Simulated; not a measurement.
# Sb2O5: a point defect seen from the nuclei (Br on an O site), part 2 of 2

Aim: the field gradients at and around a point defect: Br on an O site in Sb2O5, cell charge +1. Planned: a single point, then a relaxation.

DFT, PBE, plane-wave PAW, default files, scalar-relativistic. Earlier steps stand in the parts before.

## Step 3: Ions relaxed

File input.yaml:

```yaml
crystal:
  lattice:
    - [0.0, 5.11, 5.11]
    - [5.11, 0.0, 5.11]
    - [5.11, 5.11, 0.0]
  atoms:
    - { symbol: Sb, position: [0.885, 0.885, 0.885] }
    - { symbol: Sb, position: [0.905, 0.365, 0.365] }
    - { symbol: Sb, position: [0.885, 0.885, 0.345] }
    - { symbol: Sb, position: [0.365, 0.905, 0.365] }
    - { symbol: Sb, position: [0.345, 0.885, 0.885] }
    - { symbol: Sb, position: [0.365, 0.365, 0.365] }
    - { symbol: Sb, position: [0.885, 0.345, 0.885] }
    - { symbol: Sb, position: [0.365, 0.365, 0.905] }
    - { symbol: Br, position: [0.77, 0.23, 0.23] }
    - { symbol: O, position: [0.48, 0.02, 0.48] }
    - { symbol: O, position: [0.23, 0.77, 0.77] }
    - { symbol: O, position: [0.02, 0.48, 0.02] }
    - { symbol: O, position: [0.23, 0.77, 0.23] }
    - { symbol: O, position: [0.48, 0.48, 0.02] }
    - { symbol: O, position: [0.77, 0.23, 0.77] }
    - { symbol: O, position: [0.02, 0.02, 0.48] }
    - { symbol: O, position: [0.48, 0.02, 0.02] }
    - { symbol: O, position: [0.23, 0.23, 0.77] }
    - { symbol: O, position: [0.02, 0.48, 0.48] }
    - { symbol: O, position: [0.77, 0.77, 0.23] }
    - { symbol: O, position: [0.125, 0.125, 0.125] }
    - { symbol: O, position: [0.625, 0.125, 0.125] }
    - { symbol: O, position: [0.125, 0.125, 0.625] }
    - { symbol: O, position: [0.125, 0.625, 0.125] }
    - { symbol: O, position: [0.625, 0.625, 0.625] }
    - { symbol: O, position: [0.125, 0.625, 0.625] }
    - { symbol: O, position: [0.625, 0.625, 0.125] }
    - { symbol: O, position: [0.625, 0.125, 0.625] }
total_charge: 1
kpoints:
  mp_grid: { grid: [3, 3, 3] }
scf:
  occupations: { method: fermi_dirac, width: 0.01 }
hamiltonian:
  xc: pbe
  pseudopotentials: { kind: paw }
output:
  forces: true
  stress: true
  populations: true
  efg:
    quadrupole_moments_barn: { Sb: -0.543, Br: 0.2579, O: -0.02558 }
    contact_densities: true
  write_density: true
  write_potential: true
  elf: true
  volumetric_format: npy
relax:
  f_tol: 0.03
  max_steps: 40
```

Launch:

```console
$ dft run input.yaml --threads 1 --pin off --max-ram 3072MiB --backend cpu --events-out ev --progress --plain --runs-dir out
```

The log of the run:

```text
[... 1 line left out ...]
Warning: RAYON_NUM_THREADS=1 ignored (pool sized by the plan → 1); use --threads N
Sb: output.efg is read without spin–orbit coupling, which moves field gradients at and beside such atoms by some per cent and up to a factor of two; PAW files take it under magnetization.noncollinear and magnetization.spin_orbit
Engine: dft, aarch64-unknown-linux-gnu
Pseudopotentials: kind: paw
Pseudopotential: Sb, paw, valence charge 15, recommended cutoff 420 eV (normal), Sb.paw
Pseudopotential: Br, paw, valence charge 7, recommended cutoff 420 eV (normal), Br.paw
Pseudopotential: O, paw, valence charge 6, recommended cutoff 420 eV (normal), O.paw
Functional definition: PBE
  parameter kappa = 0.804
  parameter beta = 0.06672455060314922
  exchange = pbe_x(kappa = kappa, mu = beta*pi^2/3)
  correlation = pbe_c(beta = beta)
Crystal: 28 atoms, lattice volume = 266.866 Å³
Basis set: ecut = 420 eV, 5161 PW (Γ), exchange–correlation on 100×100×100 points (8 copies of the dense FFT grid, shifted against one another)
Bands: 148, of which v1, the nominal top of the filled ones, is band 120 counted from 1 (119 counted from 0)
Symmetry: 4 space group operations
Space group: Imm2 (ITA 44), of the structure as read, at distance tolerance 6.4e-5 Å
k-points: 8 of 27 (time reversal used)
Non-local potential: Sb, projectors of the file, l = 0: 2, l = 1: 2, l = 2: 2, l = 3: 2
Non-local potential: Br, projectors of the file, l = 0: 2, l = 1: 2, l = 2: 2
Non-local potential: O, projectors of the file, l = 0: 2, l = 1: 2, l = 2: 1
PAW form: soft (Blöchl's): semilocal exchange-correlation on the pseudo side does not see the compensation charge
PAW one-centre angular grid: Sb, 590 points (default); XC on 64 Gauss nodes
PAW one-centre angular grid: Br, 110 points (default); XC on 64 Gauss nodes
PAW one-centre angular grid: O, 110 points (default); XC on 64 Gauss nodes
Initial density: superposition of atomic densities (neutral atoms scaled as one to the charged cell's electrons: chi_scale 0, normalization atom), corrected by the library's trained network
Initial wavefunctions: pseudopotential atomic-orbital guess
Functional: x = pbe(κ = 0.804, μ = 0.2195149727645171), c = pbe(β = 0.06672455060314922)
SCF iter   1: F=—  HF=-65384.971440 eV  |F-HF|=—  |Δ(HF+E_count)|=         —  Δρ=2.28e-2  dr2=2.01e0  ethr=1.77e-3  ⟨swp⟩=6.4  Hψ=4834  notcnv=0  defer=26
preconditioner: auto → LDOS  [insulator: Δε(μ)=0.044 eV  Ē_g=19.800 eV  σ=0.010 eV  W_gap=0.80  n_scr=88 (ndim 8)  ℏωp=35.2 eV  f_vac=0.011  D(μ)=12.73/eV (n_scr^D=112)  ε∞_Penn≈4.2  β→1.0]
SCF iter   2: F=—  HF=-65384.807084 eV  |F-HF|=—  |Δ(HF+E_count)|=   1.64e-1  Δρ=1.53e-2  dr2=7.33e-1  ethr=8.37e-4  ⟨swp⟩=3.0  Hψ=2407  notcnv=0  defer=145
preconditioner: auto → Resta (q_TF=auto, 2.680 Å⁻¹)  ε∞=4.2  [insulator: Δε(μ)=0.042 eV  Ē_g=19.700 eV  σ=0.010 eV  W_gap=0.78  n_scr=88 (ndim 8)  ℏωp=35.2 eV  f_vac=0.008  D(μ)=5.90/eV (n_scr^D=26)  ε∞_Penn≈4.2  β→0.5]
SCF iter   3: F=—  HF=-65384.805304 eV  |F-HF|=—  |Δ(HF+E_count)|=   1.78e-3  Δρ=1.76e-2  dr2=1.13e0  ethr=3.05e-4  ⟨swp⟩=2.0  Hψ=1635  notcnv=0  defer=145
SCF iter   4: F=—  HF=-65384.722226 eV  |F-HF|=—  |Δ(HF+E_count)|=   8.31e-2  Δρ=2.80e-3  dr2=1.52e-2  ethr=3.05e-4  ⟨swp⟩=2.0  Hψ=1341  notcnv=0  defer=148
SCF iter   5: F=—  HF=-65384.721614 eV  |F-HF|=—  |Δ(HF+E_count)|=   6.12e-4  Δρ=1.14e-3  dr2=4.02e-3  ethr=6.35e-6  ⟨swp⟩=2.0  Hψ=1743  notcnv=0  defer=148
SCF iter   6: F=—  HF=-65384.721346 eV  |F-HF|=—  |Δ(HF+E_count)|=   2.68e-4  Δρ=4.29e-4  dr2=5.90e-4  ethr=1.68e-6  ⟨swp⟩=1.4  Hψ=1039  notcnv=0  defer=148
SCF iter   7: F=—  HF=-65384.721363 eV  |F-HF|=—  |Δ(HF+E_count)|=   1.73e-5  Δρ=1.08e-4  dr2=3.62e-5  ethr=2.46e-7  ⟨swp⟩=2.0  Hψ=1617  notcnv=0  defer=148
SCF iter   8: F=-65384.721365 eV  HF=-65384.721368 eV  |F-HF|=3.59e-6  |Δ(HF+E_count)|=   5.29e-6  Δρ=4.25e-5  dr2=5.38e-6  ethr=9.37e-9  ⟨swp⟩=11.0  Hψ=10493  notcnv=0
SCF 1 converged in 8 iterations: F = -65384.721365 eV  dr2 = 5.38e-6
relax step   1: F+E_penalty+E_count = -65384.72136483 eV  Δ(F+E_penalty+E_count) = +0.000e0 eV  max|allowed force component| = 1.520e1 eV/Å  Δτ_max = 0.0000 Å  (8 SCF iters, dr2 threshold 2.25e-5 eV, accepted)
[... from here on, the SCF cycles and remarks between the steps are left out, and one step in 2 is shown ...]
relax step   2: F+E_penalty+E_count = -65392.27834133 eV  Δ(F+E_penalty+E_count) = -7.557e0 eV  max|allowed force component| = 4.630e0 eV/Å  Δτ_max = 0.1996 Å  (6 SCF iters, dr2 threshold 1.00e-4 eV, accepted)
relax step   4: F+E_penalty+E_count = -65398.91059109 eV  Δ(F+E_penalty+E_count) = -2.479e0 eV  max|allowed force component| = 2.536e0 eV/Å  Δτ_max = 0.1957 Å  (6 SCF iters, dr2 threshold 1.00e-4 eV, accepted)
relax step   6: F+E_penalty+E_count = -65406.44849503 eV  Δ(F+E_penalty+E_count) = -4.422e0 eV  max|allowed force component| = 2.731e0 eV/Å  Δτ_max = 0.1980 Å  (7 SCF iters, dr2 threshold 1.00e-4 eV, accepted)
relax step   8: F+E_penalty+E_count = -65413.95747355 eV  Δ(F+E_penalty+E_count) = -3.454e0 eV  max|allowed force component| = 1.684e0 eV/Å  Δτ_max = 0.1974 Å  (6 SCF iters, dr2 threshold 1.00e-4 eV, accepted)
relax step  10: F+E_penalty+E_count = -65416.30818456 eV  Δ(F+E_penalty+E_count) = -5.012e-1 eV  max|allowed force component| = 1.346e0 eV/Å  Δτ_max = 0.1951 Å  (6 SCF iters, dr2 threshold 1.00e-4 eV, accepted)
relax step  12: F+E_penalty+E_count = -65416.43518412 eV  Δ(F+E_penalty+E_count) = +9.780e-3 eV  max|allowed force component| = 8.784e-1 eV/Å  Δτ_max = 0.1243 Å  (6 SCF iters, dr2 threshold 1.00e-4 eV, rejected (line search))
relax step  14: F+E_penalty+E_count = -65416.60053512 eV  Δ(F+E_penalty+E_count) = -1.615e-2 eV  max|allowed force component| = 8.860e-2 eV/Å  Δτ_max = 0.0351 Å  (6 SCF iters, dr2 threshold 1.66e-6 eV, accepted)
relax step  15: F+E_penalty+E_count = -65416.60220548 eV  Δ(F+E_penalty+E_count) = -1.670e-3 eV  max|allowed force component| = 2.684e-2 eV/Å  Δτ_max = 0.0189 Å  (6 SCF iters, accepted)
NSCF: frozen V_eff on 8 k-points
[... 1 line left out ...]
SCF converged after 6 iterations
Free energy (F): -65416.602205 eV
Harris-Foulkes:  -65416.602205 eV  (|F-HF|=3.22e-9)
Internal energy: -65416.601506 eV  (E = F + TS)
E sigma→0 (E₀):  -65416.601856 eV
Entropy (-TS):   -0.000700 eV (-0.025 meV/atom)
Fermi energy:    15.102592 eV
--- Per-component energies (eV) ---
[... 15 lines left out ...]
--- Forces (eV/Å), atoms counted from 1 ---
  atom   1  Sb    -0.00720189    -0.00630747    -0.00630747
  atom   2  Sb    -0.01611477    -0.00039710    -0.00039710
  atom   3  Sb    -0.01947266    -0.01377462     0.01377462
  atom   4  Sb    -0.01141363    -0.01472875     0.01472875
  atom   5  Sb    -0.00720189     0.00630747     0.00630747
  atom   6  Sb    -0.01611477     0.00039710     0.00039710
[... 22 lines left out ...]
  max |Σ_I F_I| component: 2.79e-5 eV/Å
--- Stress (GPa, compression-positive) ---
       40.870714       0.000000      -0.000000
        0.000000      38.364159       4.764879
       -0.000000       4.764879      38.364159
  P = ⅓ Tr σ = 39.1997 GPa (391.997 kbar)
--- PAW observables at the nuclei: V_zz in 10²¹ V/m², potentials from the cell's mean, atoms counted from 1 ---
  atom   1  Sb V_zz =   -19.663355   η = 0.2831   by run symmetry: allowed   C_q = +258.1736 MHz
            electrostatic potential = -8414.094676 V   contact ρ = 1350018.880466 e/Å³
  atom   2  Sb V_zz =    -5.052455   η = 0.7722   by run symmetry: allowed   C_q = +66.3371 MHz
            electrostatic potential = -8413.900230 V   contact ρ = 1349950.708220 e/Å³
  atom   3  Sb V_zz =   -14.992931   η = 0.5563   by run symmetry: allowed   C_q = +196.8524 MHz
            electrostatic potential = -8413.934833 V   contact ρ = 1350043.646364 e/Å³
  atom   4  Sb V_zz =    -2.707705   η = 0.1464   by run symmetry: allowed   C_q = +35.5513 MHz
            electrostatic potential = -8414.315668 V   contact ρ = 1349932.081205 e/Å³
  atom   5  Sb V_zz =   -19.663355   η = 0.2831   by run symmetry: allowed   C_q = +258.1736 MHz
            electrostatic potential = -8414.094676 V   contact ρ = 1350018.880466 e/Å³
  atom   6  Sb V_zz =    -5.052455   η = 0.7722   by run symmetry: allowed   C_q = +66.3371 MHz
            electrostatic potential = -8413.900230 V   contact ρ = 1349950.708220 e/Å³
  atom   7  Sb V_zz =   -14.992931   η = 0.5563   by run symmetry: allowed   C_q = +196.8524 MHz
            electrostatic potential = -8413.934833 V   contact ρ = 1350043.646364 e/Å³
  atom   8  Sb V_zz =    -2.707705   η = 0.1464   by run symmetry: allowed   C_q = +35.5513 MHz
            electrostatic potential = -8414.315668 V   contact ρ = 1349932.081205 e/Å³
  atom   9  Br V_zz =   -14.132776   η = 0.4611   by run symmetry: allowed   C_q = -88.1319 MHz
            electrostatic potential = -4915.772451 V   contact ρ = 293267.721850 e/Å³
  atom  10  O  V_zz =   -10.357232   η = 0.9929   by run symmetry: allowed   C_q = +6.4062 MHz
            electrostatic potential = -631.702253 V   contact ρ = 2158.488147 e/Å³
  atom  11  O  V_zz =    -9.785375   η = 0.8987   by run symmetry: allowed   C_q = +6.0525 MHz
            electrostatic potential = -631.669153 V   contact ρ = 2158.607540 e/Å³
  atom  12  O  V_zz =   -10.357232   η = 0.9929   by run symmetry: allowed   C_q = +6.4062 MHz
            electrostatic potential = -631.702253 V   contact ρ = 2158.488147 e/Å³
  atom  13  O  V_zz =   +10.720134   η = 0.8863   by run symmetry: allowed   C_q = -6.6306 MHz
            electrostatic potential = -631.511805 V   contact ρ = 2158.176048 e/Å³
  atom  14  O  V_zz =   -10.357232   η = 0.9929   by run symmetry: allowed   C_q = +6.4062 MHz
            electrostatic potential = -631.702253 V   contact ρ = 2158.488147 e/Å³
  atom  15  O  V_zz =   +10.720134   η = 0.8863   by run symmetry: allowed   C_q = -6.6306 MHz
            electrostatic potential = -631.511805 V   contact ρ = 2158.176048 e/Å³
  atom  16  O  V_zz =   -10.357232   η = 0.9929   by run symmetry: allowed   C_q = +6.4062 MHz
            electrostatic potential = -631.702253 V   contact ρ = 2158.488147 e/Å³
  atom  17  O  V_zz =   +12.130653   η = 0.5444   by run symmetry: allowed   C_q = -7.5031 MHz
            electrostatic potential = -631.931127 V   contact ρ = 2158.038046 e/Å³
  atom  18  O  V_zz =   +10.720134   η = 0.8863   by run symmetry: allowed   C_q = -6.6306 MHz
            electrostatic potential = -631.511805 V   contact ρ = 2158.176048 e/Å³
  atom  19  O  V_zz =    -6.432352   η = 0.5316   by run symmetry: allowed   C_q = +3.9785 MHz
            electrostatic potential = -629.869839 V   contact ρ = 2158.129376 e/Å³
  atom  20  O  V_zz =   +10.720134   η = 0.8863   by run symmetry: allowed   C_q = -6.6306 MHz
            electrostatic potential = -631.511805 V   contact ρ = 2158.176048 e/Å³
  atom  21  O  V_zz =   +10.279338   η = 0.9243   by run symmetry: allowed   C_q = -6.3580 MHz
            electrostatic potential = -632.765830 V   contact ρ = 2161.530866 e/Å³
  atom  22  O  V_zz =   +10.279338   η = 0.9243   by run symmetry: allowed   C_q = -6.3580 MHz
            electrostatic potential = -632.765830 V   contact ρ = 2161.530866 e/Å³
  atom  23  O  V_zz =   -12.693163   η = 0.4200   by run symmetry: allowed   C_q = +7.8510 MHz
            electrostatic potential = -632.705387 V   contact ρ = 2160.963099 e/Å³
  atom  24  O  V_zz =   -12.693163   η = 0.4200   by run symmetry: allowed   C_q = +7.8510 MHz
            electrostatic potential = -632.705387 V   contact ρ = 2160.963099 e/Å³
  atom  25  O  V_zz =   -14.640323   η = 0.0199   by run symmetry: allowed   C_q = +9.0554 MHz
            electrostatic potential = -632.433874 V   contact ρ = 2160.635410 e/Å³
  atom  26  O  V_zz =   -14.640323   η = 0.0199   by run symmetry: allowed   C_q = +9.0554 MHz
            electrostatic potential = -632.433874 V   contact ρ = 2160.635410 e/Å³
  atom  27  O  V_zz =   -10.305487   η = 0.5185   by run symmetry: allowed   C_q = +6.3742 MHz
            electrostatic potential = -632.702126 V   contact ρ = 2160.959459 e/Å³
  atom  28  O  V_zz =   -10.305487   η = 0.5185   by run symmetry: allowed   C_q = +6.3742 MHz
            electrostatic potential = -632.702126 V   contact ρ = 2160.959459 e/Å³
--- Band table (eV; the first three rows and the last of 8) ---
[... 4 lines left out ...]
--- Relaxed structure (15 steps of the walk, 14 accepted, 0 SCFs on fresh bases) ---
  F+E_penalty+E_count = -65416.60220548 eV   max|allowed force component| = 2.684e-2 eV/Å
  atoms:
[... 28 lines left out ...]
--- Löwdin populations: 28 sites ---
  site symbol       q [e]
[... 28 lines left out ...]
  spilling = 0.006881 (of n_electrons = 240.000000)
```

Wall time 9.5 min (1 thread of Arm Neoverse V2, shared host); peak memory 0.79 GiB.

Relaxation path:

```tsv
step	energy change (eV)	largest force component (eV/Å)
1	0.0000	15.200
2	-7.5570	4.630
3	-11.7104	1.476
4	-14.1892	2.536
5	-17.3054	2.366
6	-21.7271	2.731
7	-25.7825	2.556
8	-29.2361	1.684
9	-31.0857	1.522
10	-31.5868	1.346
11	-31.7236	0.754
12 (rejected)	-31.7138	0.878
13	-31.8630	0.163
14	-31.8792	0.089
15	-31.8808	0.027
```

Largest displacement: 0.784 Å (atom 22 and its like, O); mean 0.469 Å.

The run ends with no gap over 0.1 eV on the mesh, largest force 0.029 eV/Å, pressure 39.2 GPa.

What changed since step 2 (V_zz in 10²¹ V/m²; 10 of 14 rows, with the four largest changes of size):

```tsv
site	atoms	V_zz, PBE	V_zz, PBE relaxed	η, PBE	η, PBE relaxed
Br	9	-6.26	-14.13	0.76	0.46
Sb3	3, 7	-20.8	-14.99	0.09	0.56
O21	21, 22	3.92	10.28	0.44	0.92
O27	27, 28	5.07	-10.31	0.61	0.52
Sb2	2, 6	-10.71	-5.05	0.67	0.77
O10	10, 12, 14, …	-4.94	-10.36	0.14	0.99
O13	13, 15, 18, …	-5.17	10.72	0.20	0.89
Sb1	1, 5	7.68	-19.66	0.06	0.28
O23	23, 24	0.23	-12.69	0.39	0.42
O25	25, 26	4.24	-14.64	0.13	0.02
```

Site by site (atoms counted from 1): 11 of 14, those nearest the defect, the farthest of each element and the two largest gradients.

```tsv
site	atoms	distance from the defect (Å)	V_zz (10²¹ V/m²)	η	C_Q (MHz)
Br	9	0.00	-14.13	0.46	-88.1 (⁸¹Br)
Sb2	2, 6	2.33	-5.05	0.77	66.3 (¹²¹Sb)
O21	21, 22	2.34	10.28	0.92	-6.36 (¹⁷O)
Sb3	3, 7	2.50	-14.99	0.56	197 (¹²¹Sb)
O27	27, 28	2.55	-10.31	0.52	6.37 (¹⁷O)
O10	10, 12, 14, 16	2.61	-10.36	0.99	6.41 (¹⁷O)
O13	13, 15, 18, 20	3.23	10.72	0.89	-6.63 (¹⁷O)
O23	23, 24	3.75	-12.69	0.42	7.85 (¹⁷O)
O25	25, 26	3.92	-14.64	0.02	9.06 (¹⁷O)
Sb1	1, 5	4.18	-19.66	0.28	258 (¹²¹Sb)
O11	11	4.58	-9.79	0.90	6.05 (¹⁷O)
```

Direction of the V_zz axis (Cartesian unit vector):

```tsv
site	atom	x	y	z
Sb1	1	0.75	0.47	0.47
Sb2	2	1.00	0.04	0.04
Sb3	3	0.73	0.48	-0.48
Sb4	4	-0.02	-0.71	0.71
Br	9	0.00	0.71	-0.71
O11	11	0.00	0.71	0.71
O13	13	0.69	0.03	0.72
O17	17	0.00	0.71	-0.71
O19	19	0.00	-0.71	0.71
```

The sizes of the gradients above 0.15 moved by over a factor of two in the median, over a factor of two at the site that moves most (small gradients counted from 0.15; O23, 0.23 to -12.69), with a change of sign at O27, O13, Sb1 and others.

Density in a lattice plane of the grid's cell (edges 7.23 and 7.23 Å, at 0.741 of the third edge), which holds Br and O.

Ten even steps from '0' (0.11 e/Å³) to '9' (6.87 e/Å³):
```
000100000000001232100110
000000000000000011000111
000000000000000000000011
000001100000000000000000
000002442000001000000011
200002686200012210000012
320000366300002442000013
220000022210000232100001
000000000100000011000000
000000000000000000000000
000000000000000000000000
000000000000001110000000
000111111000002453100000
000110011000001488310000
000011001100000146410000
100001111100000012210000
342000111100000000000001
488300000000000000000001
269720000000001210000000
024420000000002331000000
```
Columns run along the first of these edges and rows up along the second, over one cell in 24 and 20 even steps from the bottom left corner. Atoms in the plane (fractional): Br at (0.26, 0.26), O at (0.07, 0.07).

ELF in the same plane.

Values, 12 rows by 12 columns:
```
0.24 0.29 0.29 0.17 0.22 0.27 0.22 0.52 0.81 0.66 0.25 0.23
0.24 0.12 0.25 0.35 0.20 0.23 0.25 0.16 0.12 0.16 0.13 0.25
0.55 0.13 0.73 0.82 0.80 0.21 0.37 0.68 0.37 0.03 0.16 0.66
0.77 0.44 0.28 0.80 0.65 0.59 0.19 0.77 0.79 0.37 0.12 0.81
0.81 0.66 0.08 0.45 0.75 0.62 0.07 0.49 0.77 0.68 0.16 0.52
0.28 0.21 0.09 0.12 0.24 0.24 0.13 0.07 0.19 0.37 0.25 0.22
0.24 0.44 0.65 0.64 0.38 0.25 0.24 0.62 0.59 0.21 0.23 0.27
0.22 0.69 0.76 0.40 0.84 0.38 0.24 0.75 0.65 0.80 0.20 0.22
0.30 0.22 0.77 0.01 0.40 0.64 0.12 0.45 0.80 0.82 0.35 0.17
0.83 0.66 0.26 0.77 0.76 0.65 0.09 0.08 0.28 0.73 0.25 0.29
0.76 0.46 0.66 0.22 0.69 0.44 0.21 0.66 0.44 0.13 0.12 0.29
0.57 0.76 0.83 0.30 0.22 0.24 0.28 0.81 0.77 0.55 0.24 0.24
```
Columns run along the first of these edges and rows up along the second, over one cell in 12 and 12 even steps from the bottom left corner. Atoms in the plane (fractional): Br at (0.26, 0.26), O at (0.07, 0.07).

Both are smooth fields of the valence electrons: close to the nuclei they are not physical.

Maxima of ELF outside the ion cores: 0.91 in the shell around Br, 0.8 Å from Br; 0.90 on the Br–Sb line, 0.9 Å from Br; 0.89 in the shell around O, 0.5 Å from O.

## Step 4: From gradients to spectra (values of step 3)

¹²¹Sb (I = 5/2, Q = -543.0 mb) in zero field: pure quadrupole lines, for atoms at rest. Strengths are squared matrix elements for a powder, against the strongest line of the same site.

```tsv
site	count	line (MHz)	strength
Sb2	2	15.0	1.00
Sb2	2	18.2	0.89
Sb2	2	33.2	0.06
Sb3	2	38.1	1.00
Sb3	2	56.0	0.78
Sb3	2	94.2	0.04
Sb1	2	42.0	1.00
Sb1	2	76.3	0.67
```

## Step 5: What came out

This closing draws on all 2 parts.

| quantity | value |
| --- | --- |
| state (step 3) | no gap over 0.1 eV on the mesh, largest force 0.029 eV/Å, pressure 39.2 GPa |
| V_zz by site, step 3 (10²¹ V/m²) | Br -14.13, Sb2 -5.05, O21 10.28, Sb3 -14.99, O27 -10.31, O10 -10.36, O13 10.72, O23 -12.69, … |
| largest C_Q in size, step 3 | 258 MHz, ¹²¹Sb at Sb1 |
| step 3 (ions relaxed) against step 2 | over a factor of two in the median, over a factor of two at the site that moves most (small gradients counted from 0.15; O23, 0.23 to -12.69), with a change of sign at O27, O13, Sb1 and others |

What this shows: Site Sb1 (6 O at 2.06–2.29 Å; also 6 O at 2.52–2.59 Å) carries the largest gradient. The runs allow no spin. The relaxation kept the symmetry Imm2, so a distorted place of lower energy may have been missed. With states at the Fermi level, this mesh doesn't settle the gradients near the defect. The cell stands at 39 GPa, so host cell and defect together are far from ambient conditions, and the values don't describe a crystal at zero pressure. Moves of at most 0.78 Å on relaxation changed gradients by over a factor of two in size at the worst site (over a factor of two in the median) (gradients over 0.15 counted), so at some sites the starting positions were a poor guide. The run isn't spin-polarised, and a state with spin may lie lower. The defect repeats with the cell of 28 atoms, so it feels its images: sites between two images don't show the values beside a lone defect, and zeros or small values of η there can come from the images' arrangement. The relaxation keeps the site symmetry mm2 of the start, so the impurity can move only along its axis; a distortion that would localise the carrier isn't explored. A uniform background compensates the cell's charge. The defect cell has no gap above 0.1 eV on its mesh, so the values hang on the smearing and the k-mesh. In separate tests V_zz from these PAW files lay typically within 2 to 3 % of all-electron values, with misses above 10 % on Sb. The cell keeps the host's lattice, where the PBE pressure is 39 GPa (in a charged cell this depends on the convention for the mean potential). The program warns that gradients near heavy atoms lack spin–orbit coupling.
